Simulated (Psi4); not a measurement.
# PBE0/def2-SVPD run of CH2Br2 (SMILES BrCBr)

What is the vertical electron affinity of CH2Br2 at PBE0/def2-SVPD? 

Program for the calculation: Psi4 1.11.

2 further runs of the same task are left out: 2 set aside as unsound or not needed. Runs told in other sessions of the task aren't counted.

**What was measured.**

From NIST CCCBDB, for the gas: dipole moment 1.43 D.

The runs below are set against these values where they give the same quantity.

### Step 1. Starting point

CH2Br2 has 5 atoms, charge 0, and is taken as a singlet. As SMILES, `BrCBr`. Geometry: relaxed at PBE0-D4/def2-TZVP.

Bond lengths: Br1–C2 1.922 Å, C2–Br3 1.922 Å, C2–H4 1.084 Å, C2–H5 1.084 Å. Angles: Br1–C2–Br3 113.8°, Br1–C2–H4 107.8°, Br1–C2–H5 107.8°, Br3–C2–H4 107.8°, Br3–C2–H5 107.8°, H4–C2–H5 112.1°.

### Step 2. Energy and forces at PBE0/def2-SVPD

input.in reads:

```
memory 2200 MB

molecule {
  0 1
  Br    -1.10051980    -1.65037341     2.83519390
  C     -0.19851573     0.23445832    -0.13600359
  Br     3.04907310    -0.65033035    -1.50106615
  H     -0.14329793     2.21725346     0.37424136
  H     -1.60673964    -0.15098912    -1.57238442
  units au
  symmetry c1
  no_reorient
  no_com
}

set basis def2-SVPD
set puream true
set e_convergence 1e-09
set d_convergence 1e-08
set scf_type pk
set dft_radial_points 99
set dft_spherical_points 590

e_tot, wfn = gradient('pbe0', return_wfn=True)
oeprop(wfn, 'DIPOLE', 'WIBERG_LOWDIN_INDICES', 'MAYER_INDICES')
```

The run is started by

```sh
psi4 -i input.in -o input.out -n 1
```

input.out:

```text
[...]
  Running in c1 symmetry.
[...]
  Nuclear repulsion =  353.005280983519356
[...]
  Multiplicity = 1
[...]
  Nalpha       = 39
  Nbeta        = 39
[...]
    Number of basis functions: 118
[...]
   @RKS iter   1: -5185.78717296452032   -2.53131e+00   1.58575e-02 ADIIS/DIIS
[...]
   @RKS iter  11: -5186.32515910046914   -5.45697e-12   6.75256e-10 DIIS
[...]
    Orbital Energies [Eh]
    ---------------------
    Doubly Occupied:
       1A   -483.213874     2A   -483.213856     3A    -62.646114
       4A    -62.646100     5A    -56.436386     6A    -56.436371
       7A    -56.432662     8A    -56.432653     9A    -56.432534
      10A    -56.432525    11A    -10.351932    12A     -8.791316
      13A     -8.791303    14A     -6.606420    15A     -6.606412
      16A     -6.593190    17A     -6.593181    18A     -6.592723
      19A     -6.592715    20A     -2.691884    21A     -2.691865
      22A     -2.688170    23A     -2.688155    24A     -2.687795
      25A     -2.687786    26A     -2.677166    27A     -2.677164
      28A     -2.677157    29A     -2.677155    30A     -0.882131
      31A     -0.804317    32A     -0.676989    33A     -0.507188
      34A     -0.458182    35A     -0.438703    36A     -0.323945
[...]
  @RKS Final Energy: -5186.32515910046914
   => Energetics <=
    Nuclear Repulsion Energy =            353.0052809835193557
    One-Electron Energy =               -7920.1099203864487208
    Two-Electron Energy =                2522.6989287496789984
    DFT Exchange-Correlation Energy =    -141.9194484472191107
    Empirical Dispersion Energy =           0.0000000000000000
    VV10 Nonlocal Energy =                  0.0000000000000000
    Total Energy =                      -5186.3251591004691363
[...]
  -Total Gradient:
     Atom            X                  Y                   Z
    ------   -----------------  -----------------  -----------------
       1        0.000375647994     0.000419626832    -0.000792511372
       2       -0.004322156943     0.005120671139    -0.002984012703
       3       -0.000854612680     0.000130424986     0.000483888733
       4        0.000169842476    -0.006459453444    -0.001323939118
       5        0.004642054328     0.000775998603     0.004623963933
[...]
 Multipole Moments:
 ------------------------------------------------------------------------------------
     Multipole            Electronic (a.u.)      Nuclear  (a.u.)        Total (a.u.)
 ------------------------------------------------------------------------------------
 L = 1.  Multiply by 2.5417464519 to convert [e a0] to [Debye]
 Dipole X            :        -65.5960433           65.2582335           -0.3378097
 Dipole Y            :         77.4505804          -77.0516173            0.3989630
 Dipole Z            :        -44.9117212           44.6803067           -0.2314145
 Magnitude           :                                                    0.5716989
[...]
```

It took 35 s on 1 thread of Intel Xeon Platinum 8375C at 2.90GHz (Ice Lake), shared host; peak memory 0.69 GiB.

### Step 3. The doublet anion: a single-point energy at UPBE0/def2-SVPD

job.in reads:

```
memory 2200 mb

molecule {
  -1 2
  Br    -0.582370    -0.873340     1.500320
  C     -0.105050     0.124070    -0.071970
  Br     1.613500    -0.344140    -0.794330
  H     -0.075830     1.173320     0.198040
  H     -0.850250    -0.079900    -0.832070
  units angstrom
  symmetry c1
}

set globals {
  reference            uks
  puream               true
  e_convergence        1e-09
  d_convergence        1e-08
  scf_type             pk
  dft_radial_points    99
  dft_spherical_points 590
  maxiter              100
}

E, wfn = energy("pbe0/def2-SVPD", return_wfn=True)
print_variables()
```

The run is started by

```sh
psi4 -i job.in -o job.out -n 1
```

job.out:

```text
[...]
  Running in c1 symmetry.
[...]
  Nuclear repulsion =  353.005280586444883
[...]
  Multiplicity = 2
[...]
  Nalpha       = 40
  Nbeta        = 39
[...]
    Number of basis functions: 118
[...]
   @UKS iter   1: -5185.57008700549522   -2.31423e+00   1.66525e-02 ADIIS/DIIS
[...]
   @UKS iter  15: -5186.30712255306207   -1.09139e-11   1.94145e-09 DIIS
[...]
   @S^2 Observed:                7.529417523E-01
[...]
    Orbital Energies [Eh]
    ---------------------
    Alpha Occupied:
       1A   -483.015207     2A   -483.015182     3A    -62.447018
       4A    -62.446994     5A    -56.236901     6A    -56.236878
       7A    -56.233826     8A    -56.233806     9A    -56.233783
      10A    -56.233762    11A    -10.121477    12A     -8.592453
      13A     -8.592430    14A     -6.405694    15A     -6.405673
      16A     -6.395160    17A     -6.395140    18A     -6.394999
      19A     -6.394979    20A     -2.491619    21A     -2.491592
      22A     -2.488363    23A     -2.488335    24A     -2.488215
      25A     -2.488194    26A     -2.479911    27A     -2.479910
      28A     -2.479891    29A     -2.479890    30A     -0.684958
      31A     -0.609496    32A     -0.484969    33A     -0.311805
      34A     -0.267231    35A     -0.243854    36A     -0.136897
[...]
  @UKS Final Energy: -5186.30712255306207
   => Energetics <=
    Nuclear Repulsion Energy =            353.0052805864448828
    One-Electron Energy =               -7935.5595760113592405
    Two-Electron Energy =                2538.3391134056755618
    DFT Exchange-Correlation Energy =    -142.0919405338233048
    Empirical Dispersion Energy =           0.0000000000000000
    VV10 Nonlocal Energy =                  0.0000000000000000
    Total Energy =                      -5186.3071225530620723
  UHF NO Occupations:
  HONO-2 :   38  A 1.9995082
  HONO-1 :   39  A 1.9991921
[...]
 Multipole Moments:
 ------------------------------------------------------------------------------------
     Multipole            Electronic (a.u.)      Nuclear  (a.u.)        Total (a.u.)
 ------------------------------------------------------------------------------------
 L = 1.  Multiply by 2.5417464519 to convert [e a0] to [Debye]
 Dipole X            :          2.3954543           -2.6558432           -0.2603889
 Dipole Y            :         -2.8279502            3.1358289            0.3078787
 Dipole Z            :          1.6395963           -1.8184034           -0.1788070
 Magnitude           :                                                    0.4410937
[...]
```

Run time: 44 s. Hardware: 1 thread of Intel Xeon Platinum 8375C at 2.90GHz (Ice Lake), shared host; peak memory 0.7 GiB.

### Step 4. Summary of results

Level: PBE0/def2-SVPD.

```
                                         quantity           value
                     singlet CH2Br2: total energy  -5186.32516 Eh
                    singlet CH2Br2: dipole moment          1.45 D
                      singlet CH2Br2: HOMO energy        -8.23 eV
                      singlet CH2Br2: LUMO energy        -1.16 eV
                    singlet CH2Br2: HOMO–LUMO gap         7.07 eV
         singlet CH2Br2: largest force on an atom      0.377 eV/Å
                      doublet anion: total energy  -5186.30712 Eh
doublet anion: HOMO energy (highest over α and β)         2.03 eV
 doublet anion: LUMO energy (lowest over α and β)         3.67 eV
                              doublet anion: ⟨S²⟩           0.753
vertical electron affinity (to the doublet anion)       -0.491 eV
```

**Reading.** The anion lies 0.49 eV (11.3 kcal/mol) above the neutral: the electron isn't bound at this level, and such a value depends on the basis. The largest force (singlet CH2Br2) is 0.38 eV/Å: the shape isn't a stationary point for this species at this level. With no_com the log's rotational constants are taken about the origin, not the centre of mass, so they aren't the molecule's. At PBE0/def2-SVPD: The measured dipole moment is 1.43 D (NIST CCCBDB); the computed value is 0.02 D (1.6 %) too high. The HOMO (doublet anion) lies at positive energy, 2.03 eV, from the functional's self-interaction, a short basis or an electron that isn't bound; only total energies against the neutral tell.
